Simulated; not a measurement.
# AlCl2HS: a spread of methods and bases

How do the results and run time of AlCl2HS respond when the settings are drawn wide?

Method: the settings change from run to run; program: unnamed code, Gaussian basis.

## Step 1: The molecule

An earlier PBE0-D4 in a triple-zeta def2 set relaxation fixed the geometry.

SMILES `[SH][Al]([Cl])[Cl]`, 5 atoms, charge 0, spin multiplicity 1.

Atoms are counted from 1 here; the program's logs count them from 0.

Bond lengths: S1–Al2 2.158 Å, S1–H5 1.345 Å, Al2–Cl3 2.076 Å, Al2–Cl4 2.080 Å. Angles: Al2–S1–H5 92.1°, S1–Al2–Cl3 119.0°, S1–Al2–Cl4 121.1°, Cl3–Al2–Cl4 120.0°.

## Step 2: RPA/pcseg-2

Options: high accuracy.

in.yaml

```yaml
crystal:
  periodic: [false, false, false]
  atoms:
    - {symbol: S, position_ang: [-0.049107, 1.690899, 0.210047]}
    - {symbol: Al, position_ang: [0.281331, -0.440173, 0.142892]}
    - {symbol: Cl, position_ang: [1.832203, -1.252371, 1.258846]}
    - {symbol: Cl, position_ang: [-0.924125, -1.677666, -1.015547]}
    - {symbol: H, position_ang: [-1.090501, 1.605610, -0.637538]}
basis:
  gaussian: {orbitals: pcseg-2}
hamiltonian: {xc: {name: PBE}}
correlation: {method: rpa}
accuracy: high
```

Command:

```bash
dft run in.yaml --threads 4 --pin off --events-out ev --progress --plain --max-ram 10444MiB
```

The log of the run:

```text
Functional definition: PBE
  name "PBE"
  cite "Perdew, Burke & Ernzerhof, Phys. Rev. Lett. 77, 3865 (1996) doi:10.1103/PhysRevLett.77.3865"
  parent pbe
  parameter kappa = 0.804
  parameter beta = 0.06672455060314922
  exchange = pbe_x(kappa = kappa, mu = beta*pi^2/3)
  correlation = pbe_c(beta = beta)
2500 factors; integrals over basis functions are off by at most 2.4e-8 eV
mean field evaluation 1: about -42480.6193 eV, gradient 2.8e1 eV
mean field evaluation 2: about -42480.5951 eV, gradient 2.8e1 eV
mean field evaluation 4: about -42482.5618 eV, gradient 5.9e0 eV
mean field evaluation 8: about -42482.6602 eV, gradient 2.0e-1 eV
mean field evaluation 16: about -42482.6603 eV, gradient 8.5e-5 eV
mean field -42482.66027277 eV, -1561.2089692428 hartree, gradient 3.7e-8 eV, S^2 0.000000; 0 other end points of the search recorded, 0 dependent functions left out
20 core orbitals not correlated: weight in the atoms' cores, before any rotation towards them, 1.000 or more for the frozen orbitals, at most 0.000 for the correlated occupied ones
reference -42429.01406815 eV, -1559.2375075858 hartree; 12, 12 occupied and 118, 118 virtual orbitals, 2500 factors
Total energy: -42455.52204398 eV, -1560.2116577298 hartree
```

Run time: 6.5 s. Hardware: 4 threads of Arm Neoverse V2, shared host; peak memory 0.69 GiB.

## Step 3: wB97/def2-mTZVP

This run has multiplicity 3, coordinates scaled by 0.96.

in.yaml

```yaml
crystal:
  periodic: [false, false, false]
  atoms:
    - {symbol: S, position_ang: [-0.047143, 1.623263, 0.201645]}
    - {symbol: Al, position_ang: [0.270078, -0.422566, 0.137176]}
    - {symbol: Cl, position_ang: [1.758915, -1.202276, 1.208492]}
    - {symbol: Cl, position_ang: [-0.887160, -1.610559, -0.974925]}
    - {symbol: H, position_ang: [-1.046881, 1.541386, -0.612036]}
basis:
  gaussian: {orbitals: def2-mTZVP}
magnetization: {spin_polarized: true, initial_magnetization: 2}
hamiltonian: {xc: {name: wB97}}
```

The command is unchanged.

The log of the run, shortened:

```text
Functional definition: wB97
  name "wB97"
  cite "Chai & Head-Gordon, J. Chem. Phys. 128, 084106 (2008) doi:10.1063/1.2834918"
  cite "Becke, J. Chem. Phys. 107, 8554 (1997) doi:10.1063/1.475007"
[...]
  # The coefficients of nought are those of the uniform gas.
[...]
      + integral(e_c_pw_opposite_spin*poly(b97_u_opposite, 1, cos1, cos2, cos3, cos4))
959 factors; their error is unknown
303 factors; integrals over basis functions are off by at most 1.4e-5 eV
[...]
mean field -42492.31305425 eV, -1561.5637024194 hartree, gradient 9.9e-6 eV, S^2 2.007541; 6 other end points of the search recorded, 0 dependent functions left out
reference -42492.31304927 eV, -1561.5637022364 hartree; 33, 31 occupied and 58, 60 virtual orbitals, 959 factors
Total energy: -42492.31304927 eV, -1561.5637022364 hartree
```

Wall time 13 s (4 threads of Arm Neoverse V2, shared host).

⟨S²⟩ 2.008.

## Step 4: HF/STO-3G

Options: atoms shaken by 0.03 Å, a grid of angular degree 23, relativity set to none.

in.yaml

```yaml
crystal:
  periodic: [false, false, false]
  atoms:
    - {symbol: S, position_ang: [-0.009909, 1.648002, 0.193043]}
    - {symbol: Al, position_ang: [0.275299, -0.406134, 0.150540]}
    - {symbol: Cl, position_ang: [1.853269, -1.251824, 1.202351]}
    - {symbol: Cl, position_ang: [-0.909711, -1.751239, -1.031789]}
    - {symbol: H, position_ang: [-1.048836, 1.601662, -0.632977]}
basis:
  gaussian: {orbitals: STO-3G, final_grid: {core_spheres: 8, valence_spheres: 7, degree: 23}}
hamiltonian: {xc: {name: HF}, pseudopotentials: {relativity: none}}
```

The command is unchanged.

The log of the run:

```text
Functional definition: HF
  name "HF"
  cite "Fock, Z. Phys. 61, 126 (1930) doi:10.1007/BF01340294"
  parent pbe
  exchange = exact_x
  correlation = 0
396 factors; integrals over basis functions are off by at most 1.6e-5 eV
mean field evaluation 1: about -41961.7387 eV, gradient 2.3e1 eV
mean field evaluation 2: about -41961.7569 eV, gradient 2.3e1 eV
mean field evaluation 4: about -41964.2905 eV, gradient 8.5e-1 eV
mean field evaluation 8: about -41964.2949 eV, gradient 1.3e-5 eV
mean field -41964.29485724 eV, -1542.1593915829 hartree, gradient 1.4e-5 eV, S^2 0.000000; 0 other end points of the search recorded, 0 dependent functions left out
reference -41964.29485724 eV, -1542.1593915829 hartree; 32, 32 occupied and 5, 5 virtual orbitals, 396 factors
Total energy: -41964.29485724 eV, -1542.1593915829 hartree
```

Run time: 0.1 s. Hardware: 4 threads of Arm Neoverse V2, shared host.

## Step 5: CAM-B3LYP/pcseg-2

Set apart from the defaults: D4 dispersion.

in.yaml

```yaml
crystal:
  periodic: [false, false, false]
  atoms:
    - {symbol: S, position_ang: [-0.049107, 1.690899, 0.210047]}
    - {symbol: Al, position_ang: [0.281331, -0.440173, 0.142892]}
    - {symbol: Cl, position_ang: [1.832203, -1.252371, 1.258846]}
    - {symbol: Cl, position_ang: [-0.924125, -1.677666, -1.015547]}
    - {symbol: H, position_ang: [-1.090501, 1.605610, -0.637538]}
basis:
  gaussian: {orbitals: pcseg-2}
hamiltonian: {xc: {name: CAM-B3LYP}, dispersion: d4}
output: {forces: true}
```

Launched as before.

The log of the run, shortened:

```text
Functional definition: CAM-B3LYP
  name "CAM-B3LYP"
  cite "Yanai, Tew & Handy, Chem. Phys. Lett. 393, 51 (2004) doi:10.1016/j.cplett.2004.06.011"
  cite "Iikura, Tsuneda, Yanai & Hirao, J. Chem. Phys. 115, 3540 (2001) doi:10.1063/1.1383587"
  cite "Becke, Phys. Rev. A 38, 3098 (1988) doi:10.1103/PhysRevA.38.3098"
  cite "Lee, Yang & Parr, Phys. Rev. B 37, 785 (1988) doi:10.1103/PhysRevB.37.785"
  cite "Vosko, Wilk & Nusair, Can. J. Phys. 58, 1200 (1980) doi:10.1139/p80-159"
[...]
  # Exact exchange under (alpha + beta erf(omega r))/r, Becke's under what is left of 1/r.
[...]
1116 factors; their error is unknown
208 factors; integrals over basis functions are off by at most 1.2e-4 eV
[...]
mean field -42502.49605143 eV, -1561.9379206635 hartree, gradient 6.6e-5 eV, S^2 0.000000; 0 other end points of the search recorded, 0 dependent functions left out
[...]
reference -42502.49617766 eV, -1561.9379253023 hartree; 32, 32 occupied and 118, 118 virtual orbitals, 1116 factors
Total energy: -42502.64532092 eV, -1561.9434062162 hartree
Atom 0 at    -0.049107     1.690899     0.210047 Å, force    -0.075885    -0.179341    -0.088727 eV/Å
Atom 1 at     0.281331    -0.440173     0.142892 Å, force     0.033692    -0.005316     0.026160 eV/Å
Atom 2 at     1.832203    -1.252371     1.258846 Å, force    -0.112993     0.046586    -0.083263 eV/Å
Atom 3 at    -0.924125    -1.677666    -1.015547 Å, force     0.088613     0.087080     0.084551 eV/Å
Atom 4 at    -1.090501     1.605610    -0.637538 Å, force     0.066572     0.050992     0.061279 eV/Å
Dipole moment:    -0.163495     0.137041    -0.109639 e Å
```

It took 2.2 s on 4 threads of Arm Neoverse V2, shared host; peak memory 0.4 GiB.

Largest force 0.214 eV/Å, dipole 1.15 D.

## Step 6: PBE0/ANO-RCC-VTZP

Options: charge -1, multiplicity 2, D4 dispersion.

Edit in.yaml of step 5 so:

```diff
@@ -9,4 +9,5 @@
 basis:
-  gaussian: {orbitals: pcseg-2}
-hamiltonian: {xc: {name: CAM-B3LYP}, dispersion: d4}
-output: {forces: true}
+  gaussian: {orbitals: ANO-RCC-VTZP}
+total_charge: -1
+magnetization: {spin_polarized: true, initial_magnetization: 1}
+hamiltonian: {xc: {name: PBE0}, dispersion: d4}
```

The command is unchanged.

The log of the run, shortened:

```text
Functional definition: PBE0
  name "PBE0"
  cite "Adamo & Barone, J. Chem. Phys. 110, 6158 (1999) doi:10.1063/1.478522"
  cite "Perdew, Burke & Ernzerhof, Phys. Rev. Lett. 77, 3865 (1996) doi:10.1103/PhysRevLett.77.3865"
  parent pbe
[...]
976 factors; integrals over basis functions are off by at most 1.2e-3 eV
[...]
mean field -42604.96293684 eV, -1565.7035092476 hartree, gradient 1.8e-5 eV, S^2 0.753160; 5 other end points of the search recorded, 0 dependent functions left out
reference -42604.96297409 eV, -1565.7035106166 hartree; 33, 32 occupied and 117, 118 virtual orbitals, 976 factors
Total energy: -42605.11691983 eV, -1565.7091680182 hartree
Relativity: scalar
```

Run time: 12 s. Hardware: 4 threads of Arm Neoverse V2, shared host; peak memory 0.56 GiB.

⟨S²⟩ 0.753.

## Step 7: PBE/def2-TZVPP

Options: charge +1, multiplicity 2, atoms shaken by 0.15 Å, a point charge of 1.00 e beside it, D3(BJ) dispersion, high accuracy.

in.yaml

```yaml
crystal:
  periodic: [false, false, false]
  atoms:
    - {symbol: S, position_ang: [0.119672, 1.967416, 0.263577]}
    - {symbol: Al, position_ang: [0.185651, -0.534151, -0.111029]}
    - {symbol: Cl, position_ang: [1.840554, -1.365238, 1.449829]}
    - {symbol: Cl, position_ang: [-1.004086, -1.700531, -1.238732]}
    - {symbol: H, position_ang: [-1.173007, 1.523119, -0.371730]}
basis:
  gaussian: {orbitals: def2-TZVPP, point_charges: [{charge: 1.00, position_ang: [6.504, -0.451, -0.242]}]}
total_charge: 1
magnetization: {spin_polarized: true, initial_magnetization: 1}
hamiltonian: {xc: {name: PBE}, dispersion: d3bj}
accuracy: high
output: {forces: true}
```

Same command.

The log of the run, shortened:

```text
Functional definition: PBE
  name "PBE"
  cite "Perdew, Burke & Ernzerhof, Phys. Rev. Lett. 77, 3865 (1996) doi:10.1103/PhysRevLett.77.3865"
  parent pbe
[...]
2800 factors; integrals over basis functions are off by at most 1.9e-8 eV
[...]
mean field -42468.57625222 eV, -1560.6913910344 hartree, gradient 3.5e-8 eV, S^2 0.754288; 8 other end points of the search recorded, 0 dependent functions left out
[...]
reference -42468.57625559 eV, -1560.6913911579 hartree; 32, 31 occupied and 150, 151 virtual orbitals, 2800 factors
Total energy: -42468.71299410 eV, -1560.6964162058 hartree
Atom 0 at     0.119672     1.967416     0.263577 Å, force    -2.007758    -2.388931    -1.349944 eV/Å
Atom 1 at     0.185651    -0.534151    -0.111029 Å, force     2.189546     0.294109     2.345728 eV/Å
Atom 2 at     1.840554    -1.365238     1.449829 Å, force    -1.721395     0.982698    -1.655635 eV/Å
Atom 3 at    -1.004086    -1.700531    -1.238732 Å, force    -0.288829    -0.056195    -0.325262 eV/Å
Atom 4 at    -1.173007     1.523119    -0.371730 Å, force     1.557395     1.206343     0.978921 eV/Å
Dipole moment:    -0.583102     0.888428    -0.272899 e Å
```

Run time: 12 s. Hardware: 4 threads of Arm Neoverse V2, shared host; peak memory 0.75 GiB.

Largest force 3.400 eV/Å, ⟨S²⟩ 0.754.

## Step 8: r2SCAN0/STO-3G

Set apart from the defaults: D4 dispersion.

in.yaml

```yaml
crystal:
  periodic: [false, false, false]
  atoms:
    - {symbol: S, position_ang: [-0.049107, 1.690899, 0.210047]}
    - {symbol: Al, position_ang: [0.281331, -0.440173, 0.142892]}
    - {symbol: Cl, position_ang: [1.832203, -1.252371, 1.258846]}
    - {symbol: Cl, position_ang: [-0.924125, -1.677666, -1.015547]}
    - {symbol: H, position_ang: [-1.090501, 1.605610, -0.637538]}
basis:
  gaussian: {orbitals: STO-3G}
hamiltonian: {xc: {name: r2SCAN0}, dispersion: d4}
output: {forces: true}
```

Launched as before.

The log of the run, shortened:

```text
Functional definition: r2SCAN0
  name "r2SCAN0"
  cite "Bursch, Neugebauer, Ehlert & Grimme, J. Chem. Phys. 156, 134105 (2022) doi:10.1063/5.0086040"
  cite "Furness, Kaplan, Ning, Perdew & Sun, J. Phys. Chem. Lett. 11, 8208 (2020) doi:10.1021/acs.jpclett.0c02405"
  cite "Furness, Kaplan, Ning, Perdew & Sun, J. Phys. Chem. Lett. 11, 9248 (2020) doi:10.1021/acs.jpclett.0c03077"
  parent r2scan
[...]
395 factors; integrals over basis functions are off by at most 3.0e-5 eV
[...]
mean field -42026.91324512 eV, -1544.4605748933 hartree, gradient 3.3e-5 eV, S^2 0.000000; 0 other end points of the search recorded, 0 dependent functions left out
[...]
reference -42026.91324855 eV, -1544.4605750193 hartree; 32, 32 occupied and 5, 5 virtual orbitals, 395 factors
Total energy: -42026.95950141 eV, -1544.4622747805 hartree
Atom 0 at    -0.049107     1.690899     0.210047 Å, force     0.308529    -1.694680    -0.016749 eV/Å
Atom 1 at     0.281331    -0.440173     0.142892 Å, force    -0.149023     1.468189     0.109255 eV/Å
Atom 2 at     1.832203    -1.252371     1.258846 Å, force    -0.244526     0.026970    -0.191693 eV/Å
Atom 3 at    -0.924125    -1.677666    -1.015547 Å, force     0.206654     0.140827     0.187486 eV/Å
Atom 4 at    -1.090501     1.605610    -0.637538 Å, force    -0.121634     0.058694    -0.088300 eV/Å
Dipole moment:    -0.208613     0.437627    -0.098973 e Å
```

It took 0.75 s on 4 threads of Arm Neoverse V2, shared host.

Largest force 1.723 eV/Å, dipole 2.38 D.

## Step 9: revPBE0/pcseg-2

Options: atoms shaken by 0.08 Å, the search for lower states set to light.

in.yaml

```yaml
crystal:
  periodic: [false, false, false]
  atoms:
    - {symbol: S, position_ang: [-0.148045, 1.623376, 0.234055]}
    - {symbol: Al, position_ang: [0.321632, -0.479949, 0.062084]}
    - {symbol: Cl, position_ang: [1.722593, -1.282058, 1.247294]}
    - {symbol: Cl, position_ang: [-0.979491, -1.644754, -1.053434]}
    - {symbol: H, position_ang: [-1.038707, 1.526971, -0.636432]}
basis:
  gaussian: {orbitals: pcseg-2}
hamiltonian: {xc: {name: revPBE0}}
scf: {lower_state_search: light}
```

Launched as before.

The log of the run:

```text
Functional definition: revPBE0
  name "revPBE0"
  cite "Zhang & Yang, Phys. Rev. Lett. 80, 890 (1998) doi:10.1103/PhysRevLett.80.890"
  cite "Adamo & Barone, J. Chem. Phys. 110, 6158 (1999) doi:10.1063/1.478522"
  cite "Perdew, Burke & Ernzerhof, Phys. Rev. Lett. 77, 3865 (1996) doi:10.1103/PhysRevLett.77.3865"
  parameter a = 0.25
  parameter kappa = 1.245
  parameter beta = 0.06672455060314922
  exchange = (1 - a)*pbe_x(kappa = kappa, mu = beta*pi^2/3) + a*exact_x
  correlation = pbe_c(beta = beta)
1151 factors; their error is unknown
mean field evaluation 1: about -42492.1100 eV, gradient 2.3e1 eV
mean field evaluation 2: about -42492.4983 eV, gradient 2.0e1 eV
mean field evaluation 4: about -42493.4053 eV, gradient 9.3e-1 eV
mean field evaluation 8: about -42493.6449 eV, gradient 1.2e-2 eV
mean field -42493.64485118 eV, -1561.6126450540 hartree, gradient 1.5e-5 eV, S^2 0.000000; 0 other end points of the search recorded, 0 dependent functions left out
reference -42493.64488999 eV, -1561.6126464800 hartree; 32, 32 occupied and 118, 118 virtual orbitals, 1151 factors
Total energy: -42493.64488999 eV, -1561.6126464800 hartree
```

Run time: 1.1 s. Hardware: 4 threads of Arm Neoverse V2, shared host.

## Step 10: wB97X/def2-TZVP

Set apart from the defaults: atoms shaken by 0.08 Å, high accuracy.

in.yaml

```yaml
crystal:
  periodic: [false, false, false]
  atoms:
    - {symbol: S, position_ang: [-0.091302, 1.836615, 0.142041]}
    - {symbol: Al, position_ang: [0.362091, -0.477585, 0.168029]}
    - {symbol: Cl, position_ang: [1.949957, -1.270411, 1.228509]}
    - {symbol: Cl, position_ang: [-0.936181, -1.597799, -1.133601]}
    - {symbol: H, position_ang: [-1.123953, 1.524235, -0.635305]}
basis:
  gaussian: {orbitals: def2-TZVP}
hamiltonian: {xc: {name: wB97X}}
accuracy: high
```

Launched as before.

The log of the run, shortened:

```text
Functional definition: wB97X
  name "wB97X"
  cite "Chai & Head-Gordon, J. Chem. Phys. 128, 084106 (2008) doi:10.1063/1.2834918"
  cite "Becke, J. Chem. Phys. 107, 8554 (1997) doi:10.1063/1.475007"
[...]
  # The coefficients of nought are those of the uniform gas.
[...]
      + exact_x_lr(omega)
[...]
      + integral(e_c_pw_opposite_spin*poly(b97_u_opposite, 1, cos1, cos2, cos3, cos4))
2452 factors; integrals over basis functions are off by at most 1.0e-8 eV
450 factors; integrals over basis functions are off by at most 1.7e-9 eV
[...]
mean field -42499.83281034 eV, -1561.8400483587 hartree, gradient 4.6e-8 eV, S^2 0.000000; 0 other end points of the search recorded, 0 dependent functions left out
reference -42499.83280756 eV, -1561.8400482565 hartree; 32, 32 occupied and 122, 122 virtual orbitals, 2452 factors
Total energy: -42499.83280756 eV, -1561.8400482565 hartree
```

It took 14 s on 4 threads of Arm Neoverse V2, shared host; peak memory 0.91 GiB.

## Step 11: All runs side by side

| level | charge | multiplicity | geometry | functions | energy (eV) | time |
| --- | --- | --- | --- | --- | --- | --- |
| RPA/pcseg-2 | 0 | 1 | relaxed | 150 | -42455.522 | 6.5 s |
| wB97/def2-mTZVP | 0 | 3 | scaled | 91 | -42492.313 | 13 s |
| HF/STO-3G | 0 | 1 | shaken | 37 | -41964.295 | 0.1 s |
| CAM-B3LYP/pcseg-2 | 0 | 1 | relaxed | 150 | -42502.645 | 2.2 s |
| PBE0/ANO-RCC-VTZP | -1 | 2 | relaxed | 150 | -42605.117 | 12 s |
| PBE/def2-TZVPP | 1 | 2 | shaken, point charge | 182 | -42468.713 | 12 s |
| r2SCAN0/STO-3G | 0 | 1 | relaxed | 37 | -42026.960 | 0.75 s |
| revPBE0/pcseg-2 | 0 | 1 | shaken | 150 | -42493.645 | 1.1 s |
| wB97X/def2-TZVP | 0 | 1 | shaken | 154 | -42499.833 | 14 s |

## Step 12: Results

| quantity | value |
| --- | --- |
| runs | 9 |
| quickest | HF/STO-3G, 0.1 s |
| slowest | wB97X/def2-TZVP, 14 s |
| spread of total energies, same state and geometry | 475.7 eV |
| dipole, same state and geometry | 1.15 to 2.38 D |

wB97X/def2-TZVP took 135 times as long as HF/STO-3G. The jobs differ in tasks and options as well as level. At the PBE0-D4/def2-TZVP geometry and in the same state, runs without warnings or point charges leave forces up to 1.72 eV/Å (r2SCAN0/STO-3G).
